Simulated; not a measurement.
# GaBPH (singlet): one geometry, many settings, part 2 of 2

Gaussian basis; the settings change from run to run.

### 7 BCCD(T) on UHF/cc-pVDZ

in.yaml reads:

```yaml
crystal:
  periodic: [false, false, false]
  atoms:
    - {symbol: B, position_ang: [0.011242, -1.169118, 2.260089]}
    - {symbol: P, position_ang: [0.068131, 0.522335, 1.401922]}
    - {symbol: Ga, position_ang: [-0.012390, -0.056062, -0.994316]}
    - {symbol: H, position_ang: [-1.357190, 0.366569, 1.458493]}
basis:
  gaussian: {orbitals: cc-pVDZ}
magnetization: {spin_polarized: true, initial_magnetization: 0}
correlation: {method: bccd_t, electrons: outside_noble_gas, diis_vectors: 2}
```

On the command line:

```bash
$ dft run in.yaml --threads 1 --pin off --events-out ev --progress --plain --max-ram 2393MiB
```

What it wrote:

```text
Functional definition: HF
  name "HF"
  cite "Fock, Z. Phys. 61, 126 (1930) doi:10.1007/BF01340294"
  parent pbe
  exchange = exact_x
  correlation = 0
693 factors; integrals over basis functions are off by at most 1.2e-3 eV
mean field evaluation 1: about -62288.9327 eV, gradient 9.1e0 eV
mean field evaluation 2: about -62288.9624 eV, gradient 9.1e0 eV
mean field evaluation 4: about -62289.9749 eV, gradient 1.4e0 eV
mean field evaluation 8: about -62290.0356 eV, gradient 1.9e-1 eV
mean field evaluation 16: about -62290.1033 eV, gradient 5.2e-1 eV
mean field evaluation 32: about -62290.1462 eV, gradient 2.6e-6 eV
mean field evaluation 64: about -62290.0370 eV, gradient 5.3e-6 eV
mean field evaluation 96: about -62290.1375 eV, gradient 2.1e-1 eV
mean field evaluation 128: about -62284.3121 eV, gradient 9.7e0 eV
mean field evaluation 160: about -62289.0987 eV, gradient 2.2e0 eV
mean field evaluation 192: about -62288.1620 eV, gradient 8.1e-2 eV
mean field evaluation 224: about -62287.9801 eV, gradient 2.4e-2 eV
mean field evaluation 256: about -62288.0371 eV, gradient 1.1e-1 eV
mean field evaluation 288: about -62288.7751 eV, gradient 2.0e0 eV
mean field evaluation 320: about -62288.5351 eV, gradient 1.5e-2 eV
mean field evaluation 352: about -62290.1462 eV, gradient 1.7e-3 eV
mean field evaluation 384: about -62288.5117 eV, gradient 1.1e0 eV
mean field evaluation 416: about -62287.7151 eV, gradient 7.7e-3 eV
mean field evaluation 448: about -62284.9265 eV, gradient 1.0e1 eV
mean field -62290.14623731 eV, -2289.1206524434 hartree, gradient 2.7e-6 eV, S^2 0.406262; 15 other end points of the search recorded, 0 dependent functions left out
determinant -62290.14623731 eV, -2289.1206524434 hartree, with singles and doubles -62297.28407672 eV, -2289.3829632036 hartree
determinant -62288.53507480 eV, -2289.0614433134 hartree, with singles and doubles -62295.48909858 eV, -2289.3169989738 hartree
determinant -62288.16609907 eV, -2289.0478837055 hartree, with singles and doubles -62294.78558474 eV, -2289.2911453169 hartree
determinant -62288.03651673 eV, -2289.0431216422 hartree, with singles and doubles -62294.68813582 eV, -2289.2875641352 hartree
determinant -62287.98011849 eV, -2289.0410490453 hartree, with singles and doubles -62294.62230367 eV, -2289.2851448481 hartree
determinant -62287.80424271 eV, -2289.0345857296 hartree, with singles and doubles -62294.53264229 eV, -2289.2818498535 hartree
determinant -62287.71509773 eV, -2289.0313097120 hartree, with singles and doubles -62293.67505635 eV, -2289.2503341514 hartree
20 core orbitals not correlated: weight in the atoms' cores, before any rotation towards them, 0.999 or more for the frozen orbitals, at most 0.001 for the correlated occupied ones
reference -62290.14623731 eV, -2289.1206524434 hartree; 6, 6 occupied and 38, 38 virtual orbitals, 693 factors
second order -5.81347630 eV of doubles, -0.00000000 eV of singles
cycle   1  -7.20414286 eV  change   -6.6e-2 eV  update   3.1e-2
cycle   2  -7.19814805 eV  change    6.0e-3 eV  update   1.9e-2
cycle   3  -7.18586792 eV  change    1.2e-2 eV  update   1.5e-2
cycle   4  -7.19939094 eV  change   -1.4e-2 eV  update   1.2e-2
cycle   5  -7.20910718 eV  change   -9.7e-3 eV  update   7.6e-3
cycle   6  -7.21336122 eV  change   -4.3e-3 eV  update   4.2e-3
cycle   7  -7.20955209 eV  change    3.8e-3 eV  update   2.1e-3
cycle   8  -7.20834210 eV  change    1.2e-3 eV  update   1.1e-3
cycle   9  -7.20755967 eV  change    7.8e-4 eV  update   6.7e-4
cycle  10  -7.20737568 eV  change    1.8e-4 eV  update   4.7e-4
cycle  11  -7.20724448 eV  change    1.3e-4 eV  update   3.9e-4
cycle  12  -7.20725107 eV  change   -6.6e-6 eV  update   3.4e-4
cycle  13  -7.20717351 eV  change    7.8e-5 eV  update   3.0e-4
cycle  14  -7.20723582 eV  change   -6.2e-5 eV  update   2.6e-4
cycle  15  -7.20732076 eV  change   -8.5e-5 eV  update   2.1e-4
cycle  16  -7.20749785 eV  change   -1.8e-4 eV  update   1.5e-4
cycle  17  -7.20755923 eV  change   -6.1e-5 eV  update   9.1e-5
cycle  18  -7.20763028 eV  change   -7.1e-5 eV  update   6.0e-5
cycle  19  -7.20764479 eV  change   -1.5e-5 eV  update   4.1e-5
cycle  20  -7.20766112 eV  change   -1.6e-5 eV  update   3.3e-5
cycle  21  -7.20765841 eV  change    2.7e-6 eV  update   2.7e-5
cycle  22  -7.20766270 eV  change   -4.3e-6 eV  update   2.4e-5
cycle  23  -7.20765863 eV  change    4.1e-6 eV  update   2.1e-5
cycle  24  -7.20765389 eV  change    4.7e-6 eV  update   1.9e-5
cycle  25  -7.20764300 eV  change    1.1e-5 eV  update   1.6e-5
cycle  26  -7.20763843 eV  change    4.6e-6 eV  update   1.2e-5
cycle  27  -7.20763066 eV  change    7.8e-6 eV  update   8.8e-6
cycle  28  -7.20762818 eV  change    2.5e-6 eV  update   6.4e-6
perturbative correction -0.34874012 eV, -0.0128159632 hartree
Total energy: -62297.70260561 eV, -2289.3983438567 hartree
```

Wall time 27 s (1 thread of Arm Neoverse V1, shared host).

From the report: ⟨S²⟩ of the determinant 0.406 (pure singlet: 0.00); correlation -7.5564 eV; largest double amplitude 0.08.

### 8 HF/cc-pVDZ

in.yaml, as its differences from that of step 7:

```diff
@@ -10,2 +10,4 @@
 magnetization: {spin_polarized: true, initial_magnetization: 0}
-correlation: {method: bccd_t, electrons: outside_noble_gas, diis_vectors: 2}
+hamiltonian: {xc: hf}
+scf: {lower_state_search: full}
+output: {forces: true, orbitals: {seedname: orbitals}}
```

Same command.

What it wrote:

```text
Functional definition: HF
  name "HF"
  cite "Fock, Z. Phys. 61, 126 (1930) doi:10.1007/BF01340294"
  parent pbe
  exchange = exact_x
  correlation = 0
693 factors; integrals over basis functions are off by at most 1.2e-3 eV
mean field evaluation 1: about -62288.9327 eV, gradient 9.1e0 eV
mean field evaluation 2: about -62288.9624 eV, gradient 9.1e0 eV
mean field evaluation 4: about -62289.9749 eV, gradient 1.4e0 eV
mean field evaluation 8: about -62290.0356 eV, gradient 1.9e-1 eV
mean field evaluation 16: about -62290.1038 eV, gradient 5.1e-1 eV
mean field evaluation 32: about -62290.1462 eV, gradient 9.7e-6 eV
mean field evaluation 64: about -62290.0947 eV, gradient 1.5e-1 eV
mean field evaluation 96: about -62290.0659 eV, gradient 4.0e-1 eV
mean field evaluation 128: about -62288.2193 eV, gradient 5.8e0 eV
mean field evaluation 160: about -62290.1439 eV, gradient 5.7e-2 eV
mean field evaluation 192: about -62290.1431 eV, gradient 6.4e-2 eV
mean field evaluation 224: about -62290.1323 eV, gradient 1.8e-1 eV
mean field evaluation 256: about -62290.1401 eV, gradient 8.4e-2 eV
mean field evaluation 288: about -62288.4359 eV, gradient 6.4e-2 eV
mean field -62290.14623731 eV, -2289.1206524434 hartree, gradient 9.7e-6 eV, S^2 0.406262; 6 other end points of the search recorded, 0 dependent functions left out
the calculation of the forces begins
reference -62290.14623731 eV, -2289.1206524434 hartree; 26, 26 occupied and 38, 38 virtual orbitals, 693 factors
Total energy: -62290.14623731 eV, -2289.1206524434 hartree
Atom 0 at     0.011242    -1.169118     2.260089 Å, force     0.340344    -0.376699     0.150183 eV/Å
Atom 1 at     0.068131     0.522335     1.401922 Å, force    -0.305070     0.035161     0.239236 eV/Å
Atom 2 at    -0.012390    -0.056062    -0.994316 Å, force     0.052980    -0.094588    -0.287309 eV/Å
Atom 3 at    -1.357190     0.366569     1.458493 Å, force    -0.088254     0.436127    -0.102110 eV/Å
Dipole moment:    -0.005730     0.202191    -0.648262 e Å
```

It took 9 s on 1 thread of Arm Neoverse V1, shared host.

From the report: ⟨S²⟩ of the determinant 0.406 (pure singlet: 0.00).

### 9 MP2 on UHF/cc-pVDZ

in.yaml, as its differences from that of step 8:

```diff
@@ -10,4 +10,3 @@
 magnetization: {spin_polarized: true, initial_magnetization: 0}
-hamiltonian: {xc: hf}
-scf: {lower_state_search: full}
-output: {forces: true, orbitals: {seedname: orbitals}}
+correlation: {method: mp2, electrons: outside_noble_gas}
+accuracy: high
```

Launched as before.

What it wrote:

```text
Functional definition: HF
  name "HF"
  cite "Fock, Z. Phys. 61, 126 (1930) doi:10.1007/BF01340294"
  parent pbe
  exchange = exact_x
  correlation = 0
1396 factors; integrals over basis functions are off by at most 4.4e-9 eV
mean field evaluation 1: about -62288.9335 eV, gradient 9.1e0 eV
mean field evaluation 2: about -62288.9633 eV, gradient 9.1e0 eV
mean field evaluation 4: about -62289.9749 eV, gradient 1.4e0 eV
mean field evaluation 8: about -62290.0357 eV, gradient 1.9e-1 eV
mean field evaluation 16: about -62290.1035 eV, gradient 5.1e-1 eV
mean field evaluation 32: about -62290.1463 eV, gradient 2.5e-8 eV
mean field evaluation 64: about -62289.2326 eV, gradient 4.4e0 eV
mean field -62290.14630918 eV, -2289.1206550846 hartree, gradient 2.2e-8 eV, S^2 0.406266; 8 other end points of the search recorded, 0 dependent functions left out
20 core orbitals not correlated: weight in the atoms' cores, before any rotation towards them, 0.999 or more for the frozen orbitals, at most 0.001 for the correlated occupied ones
reference -62290.14630918 eV, -2289.1206550846 hartree; 6, 6 occupied and 38, 38 virtual orbitals, 1396 factors
second order -5.81349866 eV of doubles, -0.00000000 eV of singles
Total energy: -62295.95980784 eV, -2289.3342972199 hartree
```

Run time: 8.5 s. Hardware: 1 thread of Arm Neoverse V1, shared host.

From the report: ⟨S²⟩ of the determinant 0.406 (pure singlet: 0.00).

### 10 CCSDT on RHF/6-31G

in.yaml, as its differences from that of step 9:

```diff
@@ -8,5 +8,5 @@
 basis:
-  gaussian: {orbitals: cc-pVDZ}
-magnetization: {spin_polarized: true, initial_magnetization: 0}
-correlation: {method: mp2, electrons: outside_noble_gas}
-accuracy: high
+  gaussian: {orbitals: 6-31G}
+magnetization: {spin_polarized: false}
+correlation: {method: ccsdt, electrons: outside_noble_gas}
+output: {forces: true}
```

The command is unchanged.

What it wrote:

```text
Functional definition: HF
  name "HF"
  cite "Fock, Z. Phys. 61, 126 (1930) doi:10.1007/BF01340294"
  parent pbe
  exchange = exact_x
  correlation = 0
981 factors; integrals over basis functions are off by at most 1.3e-7 eV
mean field evaluation 1: about -62278.9179 eV, gradient 1.3e1 eV
mean field evaluation 2: about -62278.9708 eV, gradient 1.3e1 eV
mean field evaluation 4: about -62279.9485 eV, gradient 1.8e0 eV
mean field evaluation 8: about -62279.9938 eV, gradient 2.6e-3 eV
mean field evaluation 16: about -62279.8846 eV, gradient 1.7e0 eV
mean field evaluation 32: about -62278.4449 eV, gradient 1.3e1 eV
mean field evaluation 64: about -62267.8494 eV, gradient 1.6e1 eV
mean field evaluation 96: about -62274.0865 eV, gradient 1.1e0 eV
mean field evaluation 128: about -62268.1672 eV, gradient 1.0e1 eV
mean field evaluation 160: about -62267.6070 eV, gradient 1.1e1 eV
mean field evaluation 192: about -62275.2037 eV, gradient 1.2e1 eV
mean field -62279.99379913 eV, -2288.7475572220 hartree, gradient 2.6e-6 eV, S^2 0.000000; 3 other end points of the search recorded, 0 dependent functions left out; unrestricted orbitals would lower it
20 core orbitals not correlated: weight in the atoms' cores, before any rotation towards them, 0.997 or more for the frozen orbitals, at most 0.002 for the correlated occupied ones
reference -62279.99379913 eV, -2288.7475572220 hartree; 6, 6 occupied and 27, 27 virtual orbitals, 981 factors
second order -3.42043481 eV of doubles, -0.00000000 eV of singles
cycle   1  -4.03665387 eV  change   -6.2e-1 eV  update   1.2e-1
cycle   2  -4.46889161 eV  change   -4.3e-1 eV  update   5.9e-2
cycle   3  -4.70207375 eV  change   -2.3e-1 eV  update   3.8e-2
cycle   4  -4.70229992 eV  change   -2.3e-4 eV  update   1.3e-2
cycle   5  -4.70411357 eV  change   -1.8e-3 eV  update   8.6e-3
cycle   6  -4.71066634 eV  change   -6.6e-3 eV  update   4.7e-3
cycle   7  -4.71106083 eV  change   -3.9e-4 eV  update   2.8e-3
cycle   8  -4.70915520 eV  change    1.9e-3 eV  update   1.6e-3
cycle   9  -4.71047043 eV  change   -1.3e-3 eV  update   9.9e-4
cycle  10  -4.71087012 eV  change   -4.0e-4 eV  update   5.3e-4
cycle  11  -4.71087362 eV  change   -3.5e-6 eV  update   2.9e-4
cycle  12  -4.71096331 eV  change   -9.0e-5 eV  update   1.3e-4
cycle  13  -4.71089260 eV  change    7.1e-5 eV  update   6.3e-5
cycle  14  -4.71088821 eV  change    4.4e-6 eV  update   3.7e-5
cycle  15  -4.71093628 eV  change   -4.8e-5 eV  update   2.3e-5
cycle  16  -4.71094914 eV  change   -1.3e-5 eV  update   1.1e-5
cycle  17  -4.71095056 eV  change   -1.4e-6 eV  update   6.3e-6
cycle  18  -4.71094639 eV  change    4.2e-6 eV  update   4.0e-6
cycle  19  -4.71094248 eV  change    3.9e-6 eV  update   2.5e-6
cycle  20  -4.71094156 eV  change    9.2e-7 eV  update   1.6e-6
cycle  21  -4.71094264 eV  change   -1.1e-6 eV  update   9.3e-7
cycle  22  -4.71094341 eV  change   -7.8e-7 eV  update   5.8e-7
the calculation of the forces begins
Total energy: -62284.70474254 eV, -2288.9206811992 hartree
Atom 0 at     0.011242    -1.169118     2.260089 Å, force     0.175594    -1.275957     0.845443 eV/Å
Atom 1 at     0.068131     0.522335     1.401922 Å, force     0.622870     1.139278    -0.045382 eV/Å
Atom 2 at    -0.012390    -0.056062    -0.994316 Å, force     0.087007    -0.064830    -0.892430 eV/Å
Atom 3 at    -1.357190     0.366569     1.458493 Å, force    -0.885471     0.201509     0.092368 eV/Å
Dipole moment:    -0.045077     0.073544    -0.707642 e Å
```

Wall time 22 s (1 thread of Arm Neoverse V1, shared host).

From the report: correlation -4.7109 eV; T1 0.031; largest double amplitude 0.07.

### 11 The runs in one table

Where basis and cores are those of an earlier RCCSDT(Q)/cc-pVDZ run (-62297.7682 eV), and the state is the same kind, the miss against it is given. † marks a result that the program doubts.

```csv
level,correlated,functions,energy (eV),from RCCSDT(Q) (meV),time
BCCD(T)/6-31G (on B3LYP orbitals),valence,53,-62288.8165,,1.8 s
CCSD/cc-pVDZ (on r2SCAN orbitals),outside noble gas,64,-62297.0253,742.9,7 s
CISD/cc-pVDZ,outside noble gas,64,-62296.4756,1292.6,3.9 s
"CASSCF(2,2)/STO-3G",,33,-61570.6306,,3.5 s
CCSD on UHF/STO-3G †,outside noble gas,33,-61573.6259,,30 s
BCCD(T) on UHF/cc-pVDZ,outside noble gas,64,-62297.7026,65.6,27 s
HF/cc-pVDZ,,64,-62290.1462,7622.0,9 s
MP2 on UHF/cc-pVDZ,outside noble gas,64,-62295.9598,1808.4,8.5 s
CCSDT on RHF/6-31G,outside noble gas,53,-62284.7047,,22 s
```

### 12 Outcome

The summary covers parts 1 to 2.

```
quantity                                     value
    runs                                         9
quickest  BCCD(T)/6-31G (on B3LYP orbitals), 1.8 s
 slowest                CCSD on UHF/STO-3G †, 30 s
```

Total energies in different bases, with other cores or another treatment of relativity can't be set against each other. CCSD on UHF/STO-3G † took 16 times as long as BCCD(T)/6-31G (on B3LYP orbitals); the jobs differ in more than the method. Among the correlated runs with a miss given, it spans +66 to +1808 meV. Hartree-Fock, CASSCF and CASCI lack dynamic correlation by design. Cores frozen from Kohn-Sham orbitals shift the total energy.
